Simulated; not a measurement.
# The tin atom (triplet): density functionals in def2-SVPD, part 2 of 2


**16. HSE06 (unrestricted)**

Input file in.yaml:

```yaml
crystal:
  periodic: [false, false, false]
  atoms:
    - {symbol: Sn, position_ang: [0.000000, 0.000000, 0.000000]}
basis:
  gaussian: {orbitals: def2-SVPD}
magnetization: {spin_polarized: true, initial_magnetization: 2}
hamiltonian: {xc: {name: HSE06}}
```

Started as:

```console
> dft run in.yaml --threads 1 --pin off --events-out ev --progress --plain --max-ram 2393MiB
```

The program printed, cut to the lines that bear on the results:

```text
Functional definition: HSE06
  name "HSE06"
  cite "Heyd, Scuseria & Ernzerhof, J. Chem. Phys. 118, 8207 (2003) doi:10.1063/1.1564060"
  cite "Krukau, Vydrov, Izmaylov & Scuseria, J. Chem. Phys. 125, 224106 (2006) doi:10.1063/1.2404663"
  cite "Heyd & Scuseria, J. Chem. Phys. 120, 7274 (2004) doi:10.1063/1.1668634"
  cite "Ernzerhof & Perdew, J. Chem. Phys. 109, 3313 (1998) doi:10.1063/1.476928"
  cite "Perdew, Burke & Ernzerhof, Phys. Rev. Lett. 77, 3865 (1996) doi:10.1103/PhysRevLett.77.3865"
  parent pbe
[...]
  # The whole range is PBE's own exchange, as in plane waves. The composition of these papers is wPBEh.
[...]
184 factors; integrals over basis functions are off by at most 3.6e-5 eV
29 factors; integrals over basis functions are off by at most 7.5e-5 eV
[...]
mean field -5830.13207092 eV, -214.2534018007 hartree, gradient 5.1e-5 eV, S^2 2.003188; 3 other end points of the search recorded, 0 dependent functions left out
reference -5830.13209491 eV, -214.2534026826 hartree; 12, 10 occupied and 20, 22 virtual orbitals, 184 factors
Total energy: -5830.13209491 eV, -214.2534026826 hartree
```

Run time: 0.81 s. Hardware: 1 thread of Intel Xeon 6975P-C, shared host.

From the report: ⟨S²⟩ of the determinant 2.003 (pure triplet: 2.00).

**17. B2PLYP (unrestricted)**

in.yaml, as its differences from that of step 16:

```diff
@@ -7,2 +7,3 @@
 magnetization: {spin_polarized: true, initial_magnetization: 2}
-hamiltonian: {xc: {name: HSE06}}
+hamiltonian: {xc: {name: B2PLYP}}
+correlation: {electrons: outside_noble_gas}
```

Same command.

The program printed, cut to the lines that bear on the results:

```text
Functional definition: B2PLYP
  name "B2PLYP"
  cite "Grimme, J. Chem. Phys. 124, 034108 (2006) doi:10.1063/1.2148954"
  cite "Becke, Phys. Rev. A 38, 3098 (1988) doi:10.1103/PhysRevA.38.3098"
  cite "Lee, Yang & Parr, Phys. Rev. B 37, 785 (1988) doi:10.1103/PhysRevB.37.785"
[...]
184 factors; integrals over basis functions are off by at most 3.6e-5 eV
[...]
mean field -5822.07842165 eV, -213.9574356492 hartree, gradient 1.9e-6 eV, S^2 2.004653; 0 other end points of the search recorded, 0 dependent functions left out
9 core orbitals not correlated: weight in the atoms' cores, before any rotation towards them, 1.000 or more for the frozen orbitals, at most 0.000 for the correlated occupied ones
reference -5822.07851283 eV, -213.9574390000 hartree; 3, 1 occupied and 20, 22 virtual orbitals, 184 factors
second order -1.23461723 eV of doubles, -0.00000000 eV of singles
Total energy: -5822.41185948 eV, -213.9696892635 hartree
```

Wall time 0.33 s (1 thread of Intel Xeon 6975P-C, shared host).

From the report: ⟨S²⟩ of the determinant 2.005 (pure triplet: 2.00).

**18. PBE-QIDH (unrestricted)**

in.yaml, as its differences from that of step 17:

```diff
@@ -7,3 +7,3 @@
 magnetization: {spin_polarized: true, initial_magnetization: 2}
-hamiltonian: {xc: {name: B2PLYP}}
+hamiltonian: {xc: {name: PBE-QIDH}}
 correlation: {electrons: outside_noble_gas}
```

The command is unchanged.

The program printed, cut to the lines that bear on the results:

```text
Functional definition: PBE-QIDH
  name "PBE-QIDH"
  cite "Brémond, Sancho-García, Pérez-Jiménez & Adamo, J. Chem. Phys. 141, 031101 (2014) doi:10.1063/1.4890314"
  cite "Perdew, Burke & Ernzerhof, Phys. Rev. Lett. 77, 3865 (1996) doi:10.1103/PhysRevLett.77.3865"
[...]
184 factors; integrals over basis functions are off by at most 3.6e-5 eV
[...]
mean field -5822.06335362 eV, -213.9568819091 hartree, gradient 6.0e-6 eV, S^2 2.007050; 0 other end points of the search recorded, 0 dependent functions left out
9 core orbitals not correlated: weight in the atoms' cores, before any rotation towards them, 1.000 or more for the frozen orbitals, at most 0.000 for the correlated occupied ones
reference -5822.06336107 eV, -213.9568821830 hartree; 3, 1 occupied and 20, 22 virtual orbitals, 184 factors
second order -1.12126473 eV of doubles, -0.00000000 eV of singles
Total energy: -5822.43711598 eV, -213.9706174227 hartree
```

Run time: 0.45 s. Hardware: 1 thread of Intel Xeon 6975P-C, shared host.

From the report: ⟨S²⟩ of the determinant 2.007 (pure triplet: 2.00).

**19. RPA-PBE**

Input file in.yaml:

```yaml
crystal:
  periodic: [false, false, false]
  atoms:
    - {symbol: Sn, position_ang: [0.000000, 0.000000, 0.000000]}
basis:
  gaussian: {orbitals: def2-SVPD}
magnetization: {spin_polarized: true, initial_magnetization: 2}
hamiltonian: {xc: {name: PBE}}
correlation: {method: rpa, electrons: outside_noble_gas}
```

Same command.

The program printed, cut to the lines that bear on the results:

```text
Functional definition: PBE
  name "PBE"
  cite "Perdew, Burke & Ernzerhof, Phys. Rev. Lett. 77, 3865 (1996) doi:10.1103/PhysRevLett.77.3865"
  parent pbe
[...]
184 factors; integrals over basis functions are off by at most 3.6e-5 eV
[...]
mean field -5829.88660325 eV, -214.2443810303 hartree, gradient 1.8e-6 eV, S^2 2.001873; 5 other end points of the search recorded, 0 dependent functions left out
9 core orbitals not correlated: weight in the atoms' cores, before any rotation towards them, 0.999 or more for the frozen orbitals, at most 0.000 for the correlated occupied ones
reference -5804.92223451 eV, -213.3269574006 hartree; 3, 1 occupied and 20, 22 virtual orbitals, 184 factors
Total energy: -5807.42959626 eV, -213.4191012453 hartree
```

Run time: 0.85 s. Hardware: 1 thread of Intel Xeon 6975P-C, shared host.

From the report: ⟨S²⟩ of the determinant 2.002 (pure triplet: 2.00).

**20. Side by side**

```tsv
functional	energy (eV)	⟨S²⟩	time
SPW92	-5820.4158	2.001	0.24 s
PBE	-5829.8866	2.002	0.49 s
BLYP	-5828.6897	2.001	0.48 s
revPBE	-5831.3555	2.002	0.63 s
r2SCAN	-5832.1137	2.005	1.8 s
B97M-V	-5829.7254	2.002	1.8 s
PBE0	-5830.1642	2.003	0.51 s
B3LYP	-5832.0181	2.002	0.54 s
r2SCANh	-5831.8419	2.005	1 s
r2SCAN0	-5831.4395	2.006	0.75 s
BHLYP	-5828.2485	2.004	0.33 s
CAM-B3LYP	-5829.5204	2.003	0.39 s
wB97X-V	-5829.2272	2.004	1.1 s
wB97M-V	-5828.7220	2.003	1.3 s
HSE06	-5830.1321	2.003	0.81 s
B2PLYP	-5822.4119	2.005	0.33 s
PBE-QIDH	-5822.4371	2.007	0.45 s
RPA-PBE	-5807.4296	2.002	0.85 s
```

Orbital levels of the runs that wrote orbitals: PBE HOMO -4.04, LUMO -3.97 eV; PBE0 HOMO -4.99, LUMO -3.17 eV; wB97M-V HOMO -6.81, LUMO -1.12 eV.

**21. Summary of results**

This closing draws on all 2 parts.

| quantity | value |
| --- | --- |
| spread of total energies | 24.7 eV |
| quickest, slowest | SPW92 0.24 s, B97M-V 1.8 s |

Total energies of different functionals can't be ranked; only differences within one functional count. These atomic energies are the zero for atomisation energies at the same level.
